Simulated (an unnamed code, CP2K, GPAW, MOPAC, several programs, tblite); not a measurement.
# InGaN2: cheap methods against density-functional theory, part 2 of 2

Aim: run InGaN2 through methods of unlike cost and see what each gets, and at what price.

Several programs; a static lattice, no spin polarisation.

### Step 6. coarse PBE (low cutoff and mesh, the unnamed code)

Contents of input.yaml:

```yaml
crystal:
  lattice:
    - [3.3593851973, 0.0, 0.0]
    - [-1.6796925986, 2.909312922, 0.0]
    - [0.0, 0.0, 5.5048224411]
  atoms:
    - { symbol: In, position: [0.0, 0.0, 0.9976331354] }
    - { symbol: Ga, position: [0.6666666667, 0.3333333333, 0.495479214] }
    - { symbol: "N", position: [0.6666666667, 0.3333333333, 0.1462007801] }
    - { symbol: "N", position: [0.0, 0.0, 0.6022858705] }
kpoints:
  mp_grid: { grid: [6, 6, 2] }
  band_path:
    path:
      - [0.0, 0.0, 0.0]
      - [0.5, 0.0, 0.0]
      - [0.3333333333, 0.3333333333, 0.0]
      - [0.0, 0.0, 0.5]
      - [0.5, 0.0, 0.5]
      - [0.3333333333, 0.3333333333, 0.5]
    npoints: 1
hamiltonian:
  xc: pbe
scf:
  occupations: { method: fermi_dirac, width: 0.02 }
  n_extra_bands: 5
output:
  forces: true
  stress: true
  eigenvalues: true
basis:
  ecutwfc: 260
```

Command:

```sh
$ dft run input.yaml --threads 2 --pin off --max-ram 2764MiB --backend cpu --events-out ev --progress --plain --runs-dir out
```

The log of the run (excerpt; [...] marks lines left out):

```text
Warning: basis.ecutwfc = 260 eV is below the records' recommended 420 eV, and the density's cutoff is lower with it unless basis.ecutrho_ratio is high enough to keep the records' density cutoff: compare with a run at a higher cutoff
Warning: RAYON_NUM_THREADS=2 ignored (pool sized by the plan → 2); use --threads N
scf.n_extra_bands = 5 over 18 filled bands (N_el = 36.0): the run solves 23 bands
[...]
Pseudopotentials: kind: paw
Pseudopotential: In, paw, valence charge 13, recommended cutoff 420 eV (normal), In.paw
Pseudopotential: Ga, paw, valence charge 13, recommended cutoff 420 eV (normal), Ga.paw
Pseudopotential: N, paw, valence charge 5, recommended cutoff 420 eV (normal), N.paw
Functional definition: PBE
[...]
Crystal: 4 atoms, lattice volume = 53.801 Å³
Basis set: ecut = 260 eV, 537 PW (Γ), exchange–correlation on 36×36×60 points (8 copies of the dense FFT grid, shifted against one another)
Bands: 23, of which v1, the nominal top of the filled ones, is band 18 counted from 1 (17 counted from 0)
[...]
k-points: 14 of 72 (time reversal used)
[...]
SCF iter   1: F=—  HF=-10146.492980 eV  |F-HF|=—  |Δ(HF+E_count)|=         —  Δρ=2.39e-2  dr2=1.35e-1  ethr=1.77e-3  ⟨swp⟩=5.3  Hψ=1310  notcnv=0
[...]
SCF iter   9: F=-10146.388496 eV  HF=-10146.388496 eV  |F-HF|=5.64e-9  |Δ(HF+E_count)|=   1.01e-7  Δρ=3.60e-6  dr2=9.47e-9  ethr=2.78e-10  ⟨swp⟩=7.7  Hψ=1195  notcnv=0
[...]
NSCF: frozen V_eff on 6 k-points
SCF converged after 9 iterations
Free energy (F): -10146.388496 eV
[...]
E sigma→0 (E₀):  -10146.388493 eV
Entropy (-TS):   -0.000007 eV (-0.002 meV/atom)
Fermi energy:    9.836894 eV
[...]
--- Forces (eV/Å), atoms counted from 1 ---
  atom   1  In    -0.00000000     0.00000000    -0.13863734
  atom   2  Ga     0.00000000    -0.00000000     0.34927675
  atom   3  N      0.00000000     0.00000000    -0.46624813
  atom   4  N     -0.00000000     0.00000000     0.25560895
[...]
--- Stress (GPa, compression-positive) ---
        4.347219      -0.000000      -0.000000
       -0.000000       4.347219       0.000000
       -0.000000       0.000000       4.685859
  P = ⅓ Tr σ = 4.4601 GPa (44.601 kbar)
--- Band table (eV; the first three rows and the last of 14) ---
[... band rows left out ...]
[...]
```

Run time: 0.92 s. Hardware: 2 threads of Arm Neoverse V2, shared host; peak memory 0.28 GiB.

Gap 0.30 eV; pressure 4.5 GPa.

Further single points at scaled volumes (the reference cell, shape and fractional coordinates held; logs not shown):

| volume (Å³/atom) | energy (meV/atom, from the lowest) |
| --- | --- |
| 12.37 | 92.1 |
| 12.91 | 21.9 |
| 13.45 | 1.6 |
| 13.99 | 0.0 |
| 14.53 | 21.0 |
| 15.06 | 45.0 |

No fit is made from these points.

### Step 7. PBE (plane waves, the unnamed code)

input.yaml, as its differences from that of step 6:

```diff
@@ -11,3 +11,3 @@
 kpoints:
-  mp_grid: { grid: [6, 6, 2] }
+  mp_grid: { grid: [12, 12, 6] }
   band_path:
@@ -24,3 +24,3 @@
 scf:
-  occupations: { method: fermi_dirac, width: 0.02 }
+  occupations: { method: fixed }
   n_extra_bands: 5
@@ -30,3 +30 @@
   eigenvalues: true
-basis:
-  ecutwfc: 260
```

Command:

```sh
$ dft run input.yaml --threads 2 --pin off --max-ram 2764MiB --backend cpu --events-out ev --progress --plain --runs-dir out
```

The log of the run (excerpt; [...] marks lines left out):

```text
Warning: RAYON_NUM_THREADS=2 ignored (pool sized by the plan → 2); use --threads N
scf.n_extra_bands = 5 over 18 filled bands (N_el = 36.0): the run solves 23 bands
[...]
[... 5 set-up lines as earlier in the session ...]
[...]
Crystal: 4 atoms, lattice volume = 53.801 Å³
Basis set: ecut = 420 eV, 1099 PW (Γ), exchange–correlation on 48×48×80 points (8 copies of the dense FFT grid, shifted against one another)
Bands: 23, of which v1, the nominal top of the filled ones, is band 18 counted from 1 (17 counted from 0)
Symmetry: 6 space group operations
Space group: P3m1 (ITA 156), of the structure as read, at distance tolerance 3.8e-5 Å
[...]
SCF iter   1: F=—  HF=-10149.215019 eV  |F-HF|=—  |Δ(HF+E_count)|=         —  Δρ=2.30e-3  dr2=3.35e-3  ethr=1.77e-3  ⟨swp⟩=4.7  Hψ=8184  notcnv=0  defer=284
[...]
SCF iter   7: F=-10149.214934 eV  HF=-10149.214934 eV  |F-HF|=4.67e-9  |Δ(HF+E_count)|=   4.26e-8  Δρ=8.23e-6  dr2=2.99e-8  ethr=2.78e-10  ⟨swp⟩=9.7  Hψ=11730  notcnv=0
[...]
NSCF: frozen V_eff on 6 k-points
SCF converged after 7 iterations
Free energy (F): -10149.214934 eV
[...]
E sigma→0 (E₀):  -10149.214934 eV
Fermi energy:    9.730820 eV
[...]
--- Forces (eV/Å), atoms counted from 1 ---
  atom   1  In     0.00000000     0.00000000    -0.09385466
  atom   2  Ga     0.00000000    -0.00000000     0.11077510
  atom   3  N      0.00000000     0.00000000    -0.03530762
  atom   4  N     -0.00000000     0.00000000     0.01842689
[...]
--- Stress (GPa, compression-positive) ---
        4.730384      -0.000000      -0.000000
       -0.000000       4.730384       0.000000
       -0.000000       0.000000       5.034515
  P = ⅓ Tr σ = 4.8318 GPa (48.318 kbar)
--- Band table (eV; the first three rows and the last of 100) ---
[... band rows left out ...]
[...]
```

It took 6 s on 2 threads of Arm Neoverse V2, shared host; peak memory 0.41 GiB.

Gap 0.35 eV; pressure 4.8 GPa.

An earlier relaxation at this level, not shown, gives 13.88 Å³ an atom.

Further single points at scaled volumes (its own cell, shape and fractional coordinates held; logs not shown):

| volume (Å³/atom) | energy (meV/atom, from the lowest) |
| --- | --- |
| 13.05 | 24.9 |
| 13.47 | 5.8 |
| 13.88 | 0.0 |
| 14.30 | 5.3 |
| 14.72 | 20.0 |

A third-order Birch-Murnaghan fit gives V₀ = 13.88 Å³ an atom and B₀ = 142 GPa, with shape and fractional coordinates held.

### Step 8. r2SCAN (plane waves, the unnamed code)

input.yaml, as its differences from that of step 7:

```diff
@@ -22,3 +22,3 @@
 hamiltonian:
-  xc: pbe
+  xc: r2scan
 scf:
```

Command:

```sh
$ dft run input.yaml --threads 2 --pin off --max-ram 2764MiB --backend cpu --events-out ev --progress --plain --runs-dir out
```

The log of the run (excerpt; [...] marks lines left out):

```text
Warning: RAYON_NUM_THREADS=2 ignored (pool sized by the plan → 2); use --threads N
scf.n_extra_bands = 5 over 18 filled bands (N_el = 36.0): the run solves 23 bands
[...]
[... 1 set-up line as earlier in the session ...]
Pseudopotential: In, paw, valence charge 13, recommended cutoff 500 eV (meta_gga), In.paw
Pseudopotential: Ga, paw, valence charge 13, recommended cutoff 500 eV (meta_gga), Ga.paw
Pseudopotential: N, paw, valence charge 5, recommended cutoff 500 eV (meta_gga), N.paw
Functional definition: r2SCAN
[...]
Crystal: 4 atoms, lattice volume = 53.801 Å³
Basis set: ecut = 500 eV, 1365 PW (Γ), exchange–correlation on 100×100×180 points (64 copies of the dense FFT grid, shifted against one another)
Bands: 23, of which v1, the nominal top of the filled ones, is band 18 counted from 1 (17 counted from 0)
[... 2 set-up lines as earlier in the session ...]
[...]
SCF iter   7: F=-10172.882619 eV  HF=-10172.882619 eV  |F-HF|=8.15e-9  |Δ(HF+E_count)|=   2.74e-7  Δρ=1.09e-5  dr2=5.47e-8  dr2_τ=6.27e-9  ethr=2.78e-10  ⟨swp⟩=8.7  Hψ=14122  notcnv=0
[...]
NSCF: frozen V_eff on 6 k-points
SCF converged after 7 iterations
Free energy (F): -10172.882619 eV
[...]
E sigma→0 (E₀):  -10172.882619 eV
Fermi energy:    9.490906 eV
[...]
--- Forces (eV/Å), atoms counted from 1 ---
  atom   1  In    -0.00000000     0.00000000    -0.00197293
  atom   2  Ga     0.00000000    -0.00000000    -0.00006184
  atom   3  N      0.00000000     0.00000000    -0.00032836
  atom   4  N     -0.00000000     0.00000000     0.00238644
[...]
--- Stress (GPa, compression-positive) ---
       -0.005943      -0.000000      -0.000000
       -0.000000      -0.005943       0.000000
       -0.000000      -0.000000      -0.007536
  P = ⅓ Tr σ = -0.0065 GPa (-0.065 kbar)
--- Band table (eV; the first three rows and the last of 100) ---
[... band rows left out ...]
[...]
```

Run time: 16 s. Hardware: 2 threads of Arm Neoverse V2, shared host; peak memory 0.53 GiB.

Gap 0.67 eV; pressure 0.0 GPa.

An earlier relaxation at this level, not shown, gives 13.45 Å³ an atom.

Further single points at scaled volumes (its own cell, shape and fractional coordinates held; logs not shown):

| volume (Å³/atom) | energy (meV/atom, from the lowest) |
| --- | --- |
| 12.64 | 27.6 |
| 13.05 | 6.5 |
| 13.45 | 0.0 |
| 13.85 | 5.9 |
| 14.26 | 22.3 |

A third-order Birch-Murnaghan fit gives V₀ = 13.45 Å³ an atom and B₀ = 164 GPa, with shape and fractional coordinates held.

### Step 9. GFN1-xTB (tblite): no result

Contents of run.py:

```python
import json
from ase import Atoms
from ase.build import make_supercell
from ase.units import Bohr, GPa, Hartree
from tblite.interface import Calculator

atoms = Atoms(['In', 'Ga', 'N', 'N'],
              cell=[[3.359385, -0.0, -0.0], [-1.679693, 2.909313, 0.0], [-0.0, 0.0, 5.504822]],
              scaled_positions=[[-0.0, -0.0, 0.997633], [0.666667, 0.333333, 0.495479], [0.666667, 0.333333, 0.146201], [-0.0, -0.0, 0.602286]],
              pbc=True)
cluster = make_supercell(atoms, [[3, 0, 0], [0, 3, 0], [0, 0, 2]])
calc = Calculator('GFN1-xTB', cluster.numbers, cluster.positions / Bohr, lattice=cluster.cell[:] / Bohr, periodic=cluster.pbc)
calc.set('temperature', 0.02 / Hartree)
calc.set('max-iter', 150)
res = calc.singlepoint()
levels = res.get('orbital-energies') * Hartree
nv = round(res.get('orbital-occupations').sum() / 2)
cells = len(cluster) // len(atoms)
out = {'energy_per_cell': res.get('energy') * Hartree / cells, 'homo': levels[nv - 1], 'lumo': levels[nv],
       'stress': (-res.get('virial') * Hartree / cluster.get_volume() / GPa).tolist(), 'charges': res.get('charges')[:len(atoms)].tolist(), 'electrons': 2 * nv / cells}
json.dump(out, open('results.json', 'w'))
for key, value in out.items():
    print(key, value)
```

Command:

```sh
$ python run.py
```

The log of the run:

```text
[... start of the log left out ...]
------------------------------------------------------------
  cycle        total energy    energy error   density error
------------------------------------------------------------
      1     0.2092367266748E-02   0.0000000E+00   0.0000000E+00
------------------------------------------------------------

tblite.exceptions.TBLiteRuntimeError: (sygvd) failed to solve eigenvalue problem. info=112
```

The program failed.

### Step 10. All methods side by side

Run the same way but not shown above: PM6, GFN2-xTB (tblite), GLLB-SC.

Gap and time are those of the single point on the reference cell; the volume comes from each method's relaxation, or else from its energy curve; the modulus is at fixed shape. Times are rough (shared host). GLLB-SC's gap includes its derivative discontinuity.

| method | kind | gap (eV) | volume (Å³/atom) | B₀ (GPa) | atoms computed | CPU time |
| --- | --- | --- | --- | --- | --- | --- |
| PM6 | semi-empirical | 5.54 | – | – | 72 | – |
| PM7 | semi-empirical | 5.48 | 13.64 | 280 | 72 | – |
| GFN2-xTB (tblite) | tight binding | 0.90 | 12.49 | 118 | 72 | – |
| PBE/DZVP | small basis | 0.35 | 14.08 | 142 | 4 | – |
| PBE/single-zeta | small basis | 0.38 | – | – | 4 | – |
| PBE/SZV | small basis | 0.37 | 14.46 | 135 | 4 | – |
| coarse PBE | low cutoff and mesh | 0.30 | – | – | 4 | 1.6 s |
| GLLB-SC | model potential | 0.75 | – | – | 4 | – |
| PBE | plane waves | 0.35 | 13.88 | 142 | 4 | 12 s |
| r2SCAN | plane waves | 0.67 | 13.45 | 164 | 4 | 32 s |

### Step 11. Results

What follows sums up all 2 parts.

| quantity | value |
| --- | --- |
| r2SCAN | gap 0.67 eV, 13.45 Å³/atom, B₀ 164 GPa |
| gap: nearest and farthest of the other methods | GLLB-SC (+0.08 eV), PM6 (+4.87 eV) |
| volume: nearest and farthest of the other methods | PM7 (+1.4 %), PBE/SZV (+7.5 %) |
| bulk modulus: nearest and farthest of the other methods | PBE/DZVP (-13 %), PM7 (+71 %) |

What this shows: Among the 8 methods compared for the gap (full PBE left aside), GLLB-SC is nearest to r2SCAN and PM6 farthest. For the volume, of the 4 methods compared (full PBE left aside), PM7 comes nearest to r2SCAN and PBE/SZV is farthest. Among the 4 methods compared for the bulk modulus (full PBE left aside), PBE/DZVP is nearest to r2SCAN and PM7 farthest. A minimal basis or a coarse cutoff and mesh shifts results by its own error, so closeness to r2SCAN can be chance. Cluster runs see only the k-points that fold onto the zone centre, so their gaps can miss the band edges. GLLB-SC is compared with its derivative discontinuity added. No volume is given for PM6, PBE/single-zeta, coarse PBE, which can hide a larger miss. r2SCAN is a yardstick, not the truth: it usually gives gaps below the measured ones. Spin-orbit coupling is left out throughout.
